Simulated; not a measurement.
# TbYAl4: what a guessed cell relaxes into, part 2 of 2

The task: take a trial cell of TbYAl4 to zero force and stress.

DFT PBE, scalar-relativistic, plane waves, PAW; 4f electrons in the core of a trivalent norm-conserving potential.

## 4. Relaxation on the finer mesh

The end of the coarse run is made exact in the group found at a tolerance of 0.06 Å and reduced to its primitive cell.

Contents of input.yaml:

```yaml
crystal:
  lattice:
    - [0.0, 3.9443511655, 3.9443511655]
    - [3.9443511655, 0.0, 3.9443511655]
    - [3.9443511655, 3.9443511655, 0.0]
  atoms:
    - { symbol: Tb, position: [0.25, 0.25, 0.25] }
    - { symbol: "Y", position: [0.0, 0.0, 0.0] }
    - { symbol: Al, position: [0.6249756662, 0.6249756662, 0.6249756662] }
    - { symbol: Al, position: [0.6249756662, 0.6249756662, 0.1250730014] }
    - { symbol: Al, position: [0.6249756662, 0.1250730014, 0.6249756662] }
    - { symbol: Al, position: [0.1250730014, 0.6249756662, 0.6249756662] }
basis:
  ecutwfc: 690
kpoints:
  mp_grid: { grid: [8, 8, 8] }
hamiltonian:
  xc: pbe
  pseudopotentials:
    kind: paw
    paw: { Tb: "pseudopotentials/pbe/nc/lanthanide_3plus/Tb.nc.paw" }
scf:
  occupations: { method: gaussian, width: 0.1 }
output:
  forces: true
  stress: true
  eigenvalues: true
relax:
  adjacent_minimum: "off"
  f_tol: 0.01
  max_steps: 80
  cell: { stress_tol: 0.05 }
```

On the command line:

```sh
$ dft run input.yaml --threads 1 --pin off --max-ram 2560MiB --backend cpu --events-out ev --progress --plain --runs-dir out
```

The program printed:

```text
Warning: RAYON_NUM_THREADS=1 ignored (pool sized by the plan → 1); use --threads N
Tb: read from a norm-conserving record beside PAW files; such a site has no one-centre terms, and under a hybrid no exact exchange with its core (scaled_semilocal), whatever hamiltonian.pseudopotentials.frozen_core_exchange says
[... 10 set-up lines as earlier in the session ...]
Crystal: 6 atoms, lattice volume = 122.732 Å³
Basis set: ecut = 690 eV, 5029 PW (Γ), exchange–correlation on 96×96×96 points (8 copies of the dense FFT grid, shifted against one another)
Bands: 23, of which v1, the nominal top of the filled ones, is band 17 counted from 1 (16 counted from 0)
[... 1 set-up line as earlier in the session ...]
Space group: F-43m (ITA 216), of the structure as read, at distance tolerance 5.0e-5 Å
k-points: 29 of 512 (time reversal used)
[... 9 set-up lines as earlier in the session ...]
SCF iter   1: F=—  HF=-7162.513806 eV  |F-HF|=—  |Δ(HF+E_count)|=         —  Δρ=2.03e-2  dr2=6.74e-1  ethr=3.10e-3  ⟨swp⟩=7.2  Hψ=3761  notcnv=0
preconditioner: auto → Kerker (q_TF=auto, 2.203 Å⁻¹)  [metal: Δε(μ)=0.001 eV  Ē_g=5.114 eV  σ=0.100 eV  W_gap=0.00  n_scr=14 (ndim 8)  ℏωp=14.2 eV  f_vac=0.000  D(μ)=4.95/eV (n_scr^D=50)]
SCF iter   2: F=—  HF=-7162.393662 eV  |F-HF|=—  |Δ(HF+E_count)|=   1.20e-1  Δρ=1.33e-2  dr2=2.69e-1  ethr=1.98e-3  ⟨swp⟩=1.2  Hψ=917  notcnv=0  defer=2
SCF iter   3: F=—  HF=-7162.296994 eV  |F-HF|=—  |Δ(HF+E_count)|=   9.67e-2  Δρ=1.83e-3  dr2=6.06e-3  ethr=7.91e-4  ⟨swp⟩=3.7  Hψ=1266  notcnv=0  defer=30
SCF iter   4: F=—  HF=-7162.294906 eV  |F-HF|=—  |Δ(HF+E_count)|=   2.09e-3  Δρ=3.41e-4  dr2=2.58e-4  ethr=1.78e-5  ⟨swp⟩=2.3  Hψ=917  notcnv=0  defer=30
SCF iter   5: F=—  HF=-7162.294811 eV  |F-HF|=—  |Δ(HF+E_count)|=   9.47e-5  Δρ=5.87e-5  dr2=4.99e-6  ethr=7.59e-7  ⟨swp⟩=2.4  Hψ=1027  notcnv=0  defer=30
SCF iter   6: F=—  HF=-7162.294743 eV  |F-HF|=—  |Δ(HF+E_count)|=   6.81e-5  Δρ=1.05e-5  dr2=1.98e-7  ethr=1.47e-8  ⟨swp⟩=2.4  Hψ=1073  notcnv=0  defer=34
SCF iter   7: F=-7162.294743 eV  HF=-7162.294743 eV  |F-HF|=1.19e-9  |Δ(HF+E_count)|=   2.60e-8  Δρ=2.29e-6  dr2=7.11e-9  ethr=2.94e-10  ⟨swp⟩=12.5  Hψ=3499  notcnv=0
SCF 1 converged in 7 iterations: F = -7162.294743 eV  dr2 = 7.11e-9
relax step   1: F+E_penalty+E_count = -7162.29474274 eV  Δ(F+E_penalty+E_count) = +0.000e0 eV  max|allowed force component| = 1.755e-3 eV/Å  Δτ_max = 0.0000 Å  P = -0.255 GPa  Ω = 122.732 Å³  (7 SCF iters, dr2 threshold 1.00e-7 eV, accepted)
Crystal: 6 atoms, lattice volume = 122.106 Å³
[... 2 set-up lines as earlier in the session ...]
iter 1 solved again at ethr=4.94e-8 eV; its pass at ethr=3.10e-3 eV (dr2=1.68e-5 eV) is discarded
SCF iter   1: F=—  HF=-7162.294986 eV  |F-HF|=—  |Δ(HF+E_count)|=         —  Δρ=1.02e-4  dr2=1.92e-5  ethr=4.94e-8  ⟨swp⟩=3.0  Hψ=4490  notcnv=0
preconditioner: auto → Kerker (q_TF=auto, 2.205 Å⁻¹)  [metal: Δε(μ)=0.006 eV  Ē_g=5.106 eV  σ=0.100 eV  W_gap=0.03  n_scr=14 (ndim 8)  ℏωp=14.3 eV  f_vac=0.000  D(μ)=5.01/eV (n_scr^D=50)]
SCF iter   2: F=—  HF=-7162.294968 eV  |F-HF|=—  |Δ(HF+E_count)|=   1.77e-5  Δρ=6.66e-5  dr2=8.02e-6  ethr=4.94e-8  ⟨swp⟩=1.0  Hψ=667  notcnv=0
SCF iter   3: F=—  HF=-7162.294963 eV  |F-HF|=—  |Δ(HF+E_count)|=   4.86e-6  Δρ=1.18e-5  dr2=1.81e-7  ethr=2.36e-8  ⟨swp⟩=2.0  Hψ=877  notcnv=0
SCF iter   4: F=-7162.294963 eV  HF=-7162.294963 eV  |F-HF|=3.74e-9  |Δ(HF+E_count)|=   6.39e-8  Δρ=2.46e-6  dr2=9.06e-9  ethr=4.80e-10  ⟨swp⟩=7.1  Hψ=3157  notcnv=0
SCF 2 converged in 4 iterations: F = -7162.294963 eV  dr2 = 9.06e-9
relax step   2: F+E_penalty+E_count = -7162.29496305 eV  Δ(F+E_penalty+E_count) = -2.203e-4 eV  max|allowed force component| = 4.722e-4 eV/Å  Δτ_max = 0.0003 Å  P = +0.151 GPa  Ω = 122.106 Å³  energy of the carried Pulay correction = +1.234e-5 eV  (4 SCF iters, dr2 threshold 1.63e-7 eV, accepted)
Crystal: 6 atoms, lattice volume = 122.338 Å³
iter 1 solved again at ethr=6.47e-9 eV; its pass at ethr=3.10e-3 eV (dr2=2.20e-6 eV) is discarded
SCF iter   1: F=—  HF=-7162.295077 eV  |F-HF|=—  |Δ(HF+E_count)|=         —  Δρ=3.66e-5  dr2=2.55e-6  ethr=6.47e-9  ⟨swp⟩=3.0  Hψ=4499  notcnv=0
preconditioner: auto → Kerker (q_TF=auto, 2.204 Å⁻¹)  [metal: Δε(μ)=0.006 eV  Ē_g=5.101 eV  σ=0.100 eV  W_gap=0.03  n_scr=14 (ndim 8)  ℏωp=14.2 eV  f_vac=0.000  D(μ)=5.00/eV (n_scr^D=50)]
SCF iter   2: F=—  HF=-7162.295068 eV  |F-HF|=—  |Δ(HF+E_count)|=   8.76e-6  Δρ=2.37e-5  dr2=1.05e-6  ethr=6.47e-9  ⟨swp⟩=1.0  Hψ=667  notcnv=0
SCF iter   3: F=-7162.295067 eV  HF=-7162.295067 eV  |F-HF|=1.09e-8  |Δ(HF+E_count)|=   6.55e-7  Δρ=4.24e-6  dr2=2.27e-8  ethr=1.68e-10  ⟨swp⟩=4.9  Hψ=3091  notcnv=0
SCF 3 converged in 3 iterations: F = -7162.295067 eV  dr2 = 2.27e-8
relax step   3: F+E_penalty+E_count = -7162.29506744 eV  Δ(F+E_penalty+E_count) = -1.044e-4 eV  max|allowed force component| = 1.335e-4 eV/Å  Δτ_max = 0.0001 Å  P = -0.001 GPa  Ω = 122.338 Å³  energy of the carried Pulay correction = +7.758e-6 eV  (3 SCF iters, dr2 threshold 5.72e-8 eV, accepted)
[... 1 set-up line as earlier in the session ...]
iter 1 solved again at ethr=4.91e-8 eV; its pass at ethr=3.10e-3 eV (dr2=1.67e-5 eV) is discarded
SCF iter   1: F=—  HF=-7162.295131 eV  |F-HF|=—  |Δ(HF+E_count)|=         —  Δρ=4.35e-6  dr2=2.26e-8  ethr=4.91e-8  ⟨swp⟩=4.1  Hψ=5946  notcnv=0
SCF iter   2: F=—  HF=-7162.295061 eV  |F-HF|=—  |Δ(HF+E_count)|=   7.04e-5  Δρ=2.81e-6  dr2=9.83e-9  ethr=6.64e-11  ⟨swp⟩=2.7  Hψ=1212  notcnv=0
SCF iter   3: F=-7162.295061 eV  HF=-7162.295061 eV  |F-HF|=1.46e-11  |Δ(HF+E_count)|=   3.73e-9  Δρ=3.08e-7  dr2=5.77e-11  ethr=1.00e-12  ⟨swp⟩=6.5  Hψ=3933  notcnv=0
SCF 4 converged in 3 iterations: F = -7162.295061 eV  dr2 = 5.77e-11
relax step   4: F+E_penalty+E_count = -7162.29506078 eV  Δ(F+E_penalty+E_count) = +6.652e-6 eV  max|allowed force component| = 1.359e-4 eV/Å  Δτ_max = 0.0000 Å  P = -0.001 GPa  Ω = 122.338 Å³  stress off target by 8.48e-4 GPa  SCF on the basis re-selected at this cell (its energy is not comparable with the rows above)  (3 SCF iters)
basis re-selected at this cell: Δ(F+E_penalty+E_count) = +6.652e-6 eV, ΔP = -0.000 GPa vs the last step (what re-selecting the basis moved, of the pressure what is left beyond the Pulay correction that the steps carried, after the strain that the cell walked since its last selection, with what the two solves' SCF thresholds leave and, on support functions, any second-order correction that the steps lacked; it is no measure of the basis error at this ecutwfc). This SCF's stress stands 8.48e-4 GPa from its target on what of the cell is left free (relax.cell.stress_tol is 5.00e-2 GPa) and its largest allowed force component is 1.36e-4 eV/Å (relax.f_tol is 1.00e-2 eV/Å): within both
SCF converged after 3 iterations
Free energy (F): -7162.295061 eV
Harris-Foulkes:  -7162.295061 eV  (|F-HF|=1.46e-11)
Internal energy: -7162.270040 eV  (E = F + TS)
E sigma→0 (E₀):  -7162.282550 eV
Entropy (-TS):   -0.025021 eV (-4.170 meV/atom)
Fermi energy:    9.364515 eV
--- Per-component energies (eV) ---
  E_band       = -182.921919
  E_kinetic    = 678.941043
  E_local      = -1278.256143  (includes V_loc(G=0)·N_el)
  E_nonlocal   = 122.792042
  E_hartree    = 437.908228
  E_xc         = -626.787336
  E_vxc        = -513.896159  (∫ρ·V_xc dr)
  E_paw        = -4695.272745  (= ΣΔE_a)
  E_vpaw       = -68.319255  (= ΣTr[D̂ρ^β])
  E_aug_tail   = -0.000000  (compensation charges beyond the density's cutoff)
  E_ewald      = -1801.595128
  E_smearing   = -0.025021  (= −TS)
  E_closure    = 0.000000  (closes the sum)
  Σ components = -7162.295061   (vs F -7162.295061, Δ=0.00e0)
--- Forces (eV/Å), atoms counted from 1 ---
  atom   1  Tb    -0.00000000    -0.00000000    -0.00000000
  atom   2  Y     -0.00000000     0.00000000     0.00000000
  atom   3  Al    -0.00013592    -0.00013592    -0.00013592
  atom   4  Al     0.00013592     0.00013592    -0.00013592
  atom   5  Al     0.00013592    -0.00013592     0.00013592
  atom   6  Al    -0.00013592     0.00013592     0.00013592
  max |Σ_I F_I| component: 2.29e-17 eV/Å
--- Stress (GPa, compression-positive) ---
       -0.000848      -0.000000      -0.000000
       -0.000000      -0.000848       0.000000
       -0.000000      -0.000000      -0.000848
  P = ⅓ Tr σ = -0.0008 GPa (-0.008 kbar)
--- Band table (eV; the first three rows and the last of 29) ---
  k-point 0: bands = ["-36.1175", "-32.8985", "-13.0659", "-13.0659", "-13.0659", "-12.7953", "-12.7953", "-12.7953", "0.2777", "5.7302", "6.7022", "6.7022", "6.7022", "7.0787", "7.0787", "7.0787", "7.3541", "7.3541", "9.9748", "12.0236", "12.0236", "12.0236", "13.3969"]
  k-point 1: bands = ["-36.1175", "-32.8986", "-13.0713", "-13.0713", "-13.0670", "-12.7963", "-12.7898", "-12.7898", "0.3964", "5.1112", "6.3455", "6.3455", "6.5093", "7.2018", "7.2018", "7.7330", "7.7824", "7.7824", "10.4299", "11.6693", "12.0117", "12.0117", "13.1585"]
  k-point 2: bands = ["-36.1174", "-32.8987", "-13.0837", "-13.0837", "-13.0706", "-12.7978", "-12.7775", "-12.7775", "0.7356", "4.1370", "5.9507", "5.9507", "6.2110", "7.4061", "7.4061", "8.4799", "8.4799", "8.8456", "10.6755", "11.4987", "12.0477", "12.0477", "12.3617"]
  k-point 28: bands = ["-36.1171", "-32.8990", "-13.1370", "-13.1369", "-12.9618", "-12.9088", "-12.7293", "-12.7285", "2.3300", "2.3462", "4.7771", "4.8795", "7.6335", "7.6461", "8.1551", "8.2198", "9.7780", "9.7843", "10.5895", "10.6333", "11.6933", "11.7067", "12.6519"]
--- Relaxed structure (3 steps of the walk, 3 accepted, 1 SCFs on fresh bases) ---
  F+E_penalty+E_count = -7162.29506078 eV   max|allowed force component| = 1.359e-4 eV/Å   (the final SCF, on the basis selected at the relaxed cell)
  cell:  # Å, volume = 122.3377 Å³
    - [3.311991821382134e-34, 3.940126369273072, 3.940126369273072]
    - [3.940126369273072, 1.4267041692107653e-33, 3.940126369273072]
    - [3.940126369273072, 3.940126369273072, 1.528611609868677e-33]
  atoms:
    - { symbol: Tb, position: [0.25, 0.25, 0.25] }
    - { symbol: Y, position: [1.4316388369335232e-22, 1.5748027206252798e-21, -1.5748027206256135e-21] }
    - { symbol: Al, position: [0.6249615587044587, 0.6249615587044587, 0.6249615587044587] }
    - { symbol: Al, position: [0.6249615587044587, 0.6249615587044587, 0.12511532388662372] }
    - { symbol: Al, position: [0.6249615587044587, 0.12511532388662372, 0.6249615587044587] }
    - { symbol: Al, position: [0.12511532388662372, 0.6249615587044587, 0.6249615587044587] }
```

Wall time 59 s (1 thread of Arm Neoverse V1, shared host); peak memory 0.48 GiB.

The steps of the relaxation:

| step | energy from step 1 (eV/cell) | largest force component (eV/Å) | pressure (GPa) | volume (Å³) |
| --- | --- | --- | --- | --- |
| 1 | 0.0000 | 0.0018 | -0.26 | 122.73 |
| 2 | -0.0002 | 0.0005 | 0.15 | 122.11 |
| 3 | -0.0003 | 0.0001 | 0.00 | 122.34 |
| 4 | -0.0003 | 0.0001 | 0.00 | 122.34 |

Step 1 is the start. Step 4 repeats the geometry before it on a plane-wave basis chosen anew for that cell, so its energy need not be comparable with the rows above.

Lengths and angles in the start's conventional setting:

|  | before | after | change |
| --- | --- | --- | --- |
| a (Å) | 7.889 | 7.880 | -0.1 % |
| b (Å) | 7.889 | 7.880 | -0.1 % |
| c (Å) | 7.889 | 7.880 | -0.1 % |
| volume (Å³/atom) | 20.46 | 20.39 | -0.3 % |
| shortest distance (Å) | 2.789 | 2.785 | -0.1 % |
| space group (0.01 Å) | F-43m | F-43m | same |

Forces and stress were held to the start's 24 operations: a distortion of lower symmetry was not tested.

## 5. Variant: occupations.method cold, occupations.width 0.01, dr2_threshold 1.0e-05, ecutwfc left out

Contents of input.yaml:

```yaml
crystal:
  lattice:
    - [0.0, 3.9401263693, 3.9401263693]
    - [3.9401263693, 0.0, 3.9401263693]
    - [3.9401263693, 3.9401263693, 0.0]
  atoms:
    - { symbol: Tb, position: [0.25, 0.25, 0.25] }
    - { symbol: "Y", position: [0.0, 0.0, 0.0] }
    - { symbol: Al, position: [0.6249615587, 0.6249615587, 0.6249615587] }
    - { symbol: Al, position: [0.6249615587, 0.6249615587, 0.1251153239] }
    - { symbol: Al, position: [0.6249615587, 0.1251153239, 0.6249615587] }
    - { symbol: Al, position: [0.1251153239, 0.6249615587, 0.6249615587] }
kpoints:
  mp_grid: { grid: [8, 8, 8] }
hamiltonian:
  xc: pbe
  pseudopotentials:
    kind: paw
    paw: { Tb: "pseudopotentials/pbe/nc/lanthanide_3plus/Tb.nc.paw" }
scf:
  occupations: { method: cold, width: 0.01 }
  convergence: { dr2_threshold: 1.0e-05 }
output:
  forces: true
  eigenvalues: true
  stress: true
```

On the command line:

```sh
$ dft run input.yaml --threads 1 --pin off --max-ram 2560MiB --backend cpu --events-out ev --progress --plain --runs-dir out
```

The program printed:

```text
Warning: scf.convergence.dr2_threshold = 1e-5 eV is looser than this run's default, which is 1e-7 eV or tighter. The error in the forces grows as the threshold's square root, so leave the key out unless less accurate forces are enough
Warning: output.stress: scf.convergence.dr2_threshold = 1e-5 eV is looser than the 6e-10 eV advised for a printed stress (1e-10 eV for each atom of the cell: 6). What an SCF threshold leaves in a stress goes as its square root, and in the free energy as the threshold itself, and one threshold admits the most on a small cell: of the crystals measured, under no hybrid functional and no lock of the moments, on runs that ended without the residual-converged pass, on stresses that held no estimate of that error, the worst erred by over 100 MPa in a component at 1e-7 eV an atom and by under 5 at 1e-10. Set scf.convergence.dr2_threshold to 6e-10 eV or tighter. The threshold is an SCF's pass mark: one that does not reach it within its budget of iterations ends unconverged, or closes short of it on a stop that the run arms, and scf.convergence.dr2_threshold's page says what that costs each kind of run
Warning: RAYON_NUM_THREADS=1 ignored (pool sized by the plan → 1); use --threads N
Tb: read from a norm-conserving record beside PAW files; such a site has no one-centre terms, and under a hybrid no exact exchange with its core (scaled_semilocal), whatever hamiltonian.pseudopotentials.frozen_core_exchange says
[... 10 set-up lines as earlier in the session ...]
Crystal: 6 atoms, lattice volume = 122.338 Å³
Basis set: ecut = 680.284656 eV, 4957 PW (Γ), exchange–correlation on 96×96×96 points (8 copies of the dense FFT grid, shifted against one another)
Bands: 23, of which v1, the nominal top of the filled ones, is band 17 counted from 1 (16 counted from 0)
[... 2 set-up lines as earlier in the session ...]
k-points: 29 of 512 (time reversal used)
[... 9 set-up lines as earlier in the session ...]
SCF iter   1: F=—  HF=-7162.499303 eV  |F-HF|=—  |Δ(HF+E_count)|=         —  Δρ=2.03e-2  dr2=6.69e-1  ethr=3.10e-3  ⟨swp⟩=7.4  Hψ=3853  notcnv=0
preconditioner: auto → none  [insulator: Δε(μ)=0.026 eV  Ē_g=5.128 eV  σ=0.010 eV  W_gap=0.82  n_scr=14 (ndim 8)  ℏωp=14.2 eV  f_vac=0.000  D(μ)=13.25/eV (n_scr^D=168)  ε∞_Penn≈8.7]
SCF iter   2: F=—  HF=-7162.345743 eV  |F-HF|=—  |Δ(HF+E_count)|=   1.54e-1  S|Δr|=    0.00e0  Δρ=1.03e-2  dr2=2.04e-1  ethr=1.97e-3  ⟨swp⟩=3.8  Hψ=1583  notcnv=0  defer=39
SCF iter   3: F=—  HF=-7162.307378 eV  |F-HF|=—  |Δ(HF+E_count)|=   3.84e-2  S|Δr|=    0.00e0  Δρ=5.74e-3  dr2=9.46e-2  ethr=6.01e-4  ⟨swp⟩=3.3  Hψ=1200  notcnv=0  defer=39
SCF iter   4: F=—  HF=-7162.280678 eV  |F-HF|=—  |Δ(HF+E_count)|=   2.67e-2  S|Δr|=    0.00e0  Δρ=7.34e-4  dr2=1.76e-3  ethr=2.78e-4  ⟨swp⟩=3.1  Hψ=1138  notcnv=0  defer=39
SCF iter   5: F=—  HF=-7162.280170 eV  |F-HF|=—  |Δ(HF+E_count)|=   5.08e-4  S|Δr|=    0.00e0  Δρ=3.75e-4  dr2=4.14e-4  ethr=5.18e-6  ⟨swp⟩=3.1  Hψ=1344  notcnv=0  defer=10
automatic band count: iteration 5 solves 22 bands in place of 23: the levels show a gap, and the empty bands left out lie too high to hold charge; the band table lists the bands solved (type scf.n_extra_bands for more)
SCF iter   6: F=—  HF=-7162.280069 eV  |F-HF|=—  |Δ(HF+E_count)|=   1.01e-4  S|Δr|=    0.00e0  Δρ=1.37e-4  dr2=3.54e-5  ethr=1.22e-6  ⟨swp⟩=9.4  Hψ=2990  notcnv=0  defer=39
automatic band count: iteration 6 solves 23 bands in place of 22: the levels no longer show a gap clear of their residuals, so the SCF keeps every band
SCF iter   7: F=-7162.280060 eV  HF=-7162.280061 eV  |F-HF|=6.09e-7  |Δ(HF+E_count)|=   7.76e-6  S|Δr|=    0.00e0  Δρ=4.23e-5  dr2=1.89e-6  ethr=2.94e-8  ⟨swp⟩=10.4  Hψ=3901  notcnv=0
SCF 1 converged in 7 iterations: F = -7162.280060 eV  dr2 = 1.89e-6
SCF converged after 7 iterations
Stability not checked: this state was not tested for a lower state beside it, because cold or Methfessel-Paxton smearing, or corrected tetrahedra, fill the levels in a way that the test cannot read (fill_not_monotonic; see scf.lower_state_search)
Free energy (F): -7162.280060 eV
Harris-Foulkes:  -7162.280061 eV  (|F-HF|=6.09e-7)
Internal energy: -7162.279704 eV  (E = F + TS)
E sigma→0 (E₀):  -7162.279942 eV
Entropy (-TS):   -0.000356 eV (-0.059 meV/atom)
Fermi energy:    9.359562 eV
--- Per-component energies (eV) ---
  E_band       = -182.936373
  E_kinetic    = 678.935866
  E_local      = -1278.295080  (includes V_loc(G=0)·N_el)
  E_nonlocal   = 122.800947
  E_hartree    = 437.937340
  E_xc         = -626.790748
  E_vxc        = -513.898769  (∫ρ·V_xc dr)
  E_paw        = -4695.272901  (= ΣΔE_a)
  E_vpaw       = -68.321436  (= ΣTr[D̂ρ^β])
  E_aug_tail   = -0.000000  (compensation charges beyond the density's cutoff)
  E_ewald      = -1801.595128
  E_smearing   = -0.000356  (= −TS)
  E_closure    = 0.000000  (closes the sum)
  Σ components = -7162.280060   (vs F -7162.280060, Δ=0.00e0)
--- Forces (eV/Å), atoms counted from 1 ---
  atom   1  Tb    -0.00000000    -0.00000000     0.00000000
  atom   2  Y     -0.00000000     0.00000000    -0.00000000
  atom   3  Al    -0.00131524    -0.00131524    -0.00131524
  atom   4  Al     0.00131524     0.00131524    -0.00131524
  atom   5  Al     0.00131524    -0.00131524     0.00131524
  atom   6  Al    -0.00131524     0.00131524     0.00131524
  max |Σ_I F_I| component: 6.38e-17 eV/Å
--- Stress (GPa, compression-positive) ---
        0.031754       0.000000       0.000000
        0.000000       0.031754       0.000000
       -0.000000       0.000000       0.031754
  P = ⅓ Tr σ = 0.0318 GPa (0.318 kbar)
--- Band table (eV; the first three rows and the last of 29) ---
  k-point 0: bands = ["-36.1182", "-32.8980", "-13.0658", "-13.0658", "-13.0658", "-12.7953", "-12.7953", "-12.7953", "0.2777", "5.7315", "6.7017", "6.7017", "6.7017", "7.0782", "7.0782", "7.0782", "7.3537", "7.3537", "9.9753", "12.0231", "12.0231", "12.0231", "13.3973"]
  k-point 1: bands = ["-36.1181", "-32.8981", "-13.0712", "-13.0712", "-13.0669", "-12.7963", "-12.7899", "-12.7899", "0.3964", "5.1118", "6.3450", "6.3450", "6.5092", "7.2013", "7.2013", "7.7328", "7.7819", "7.7819", "10.4303", "11.6689", "12.0113", "12.0113", "13.1585"]
  k-point 2: bands = ["-36.1180", "-32.8982", "-13.0836", "-13.0836", "-13.0705", "-12.7979", "-12.7776", "-12.7776", "0.7356", "4.1372", "5.9503", "5.9503", "6.2112", "7.4057", "7.4057", "8.4793", "8.4793", "8.8455", "10.6753", "11.4988", "12.0474", "12.0474", "12.3615"]
  k-point 28: bands = ["-36.1177", "-32.8985", "-13.1369", "-13.1368", "-12.9612", "-12.9093", "-12.7293", "-12.7285", "2.3300", "2.3466", "4.7765", "4.8790", "7.6329", "7.6458", "8.1548", "8.2196", "9.7777", "9.7843", "10.5891", "10.6332", "11.6931", "11.7066", "12.6515"]
```

It took 18 s on 1 thread of Arm Neoverse V1, shared host; peak memory 0.44 GiB.

| run | ending | energy change | pressure (GPa) | gap (eV) | force (eV/Å) | cycles | time |
| --- | --- | --- | --- | --- | --- | --- | --- |
| step 4 | converged | 0 | 0.0 | 0.00 | 0.00 | - | 59 s |
| variant | converged | +0.4 meV/atom (σ→0) | 0.0 | 0.00 | 0.00 | 7 | 18 s |

Changing the smearing, convergence setting and cutoff leaves the energy as it was (+0.4 meV/atom).

## 6. Summary of results

What follows sums up all 2 parts. Changes of volume or cell count from the first structure of part 1.

```
                              quantity                                                                      value
symmetry at the end (tolerance 0.05 Å)                                                space group F-43m (No. 216)
                     conventional cell  a = 7.880 Å, b = 7.880 Å, c = 7.880 Å, α = 90.00°, β = 90.00°, γ = 90.00°
                                volume                                                              20.39 Å³/atom
              energy over the elements                                                              -0.52 eV/atom
                       gap on the mesh                                                               none (metal)
```

What this shows: The space group F-43m (No. 216) is kept, and the volume per atom grows by 15.6 % from the first guess. A negative formation energy is needed for stability but isn't enough; other structures and compounds were not set against it here. No finished test with a distortion of lower symmetry is shown, so the end may be a saddle point. Spin-orbit coupling is left out for Tb. The lanthanide's 4f electrons sit in the core of its potential, so it is trivalent by construction and shows no f bands or moments.
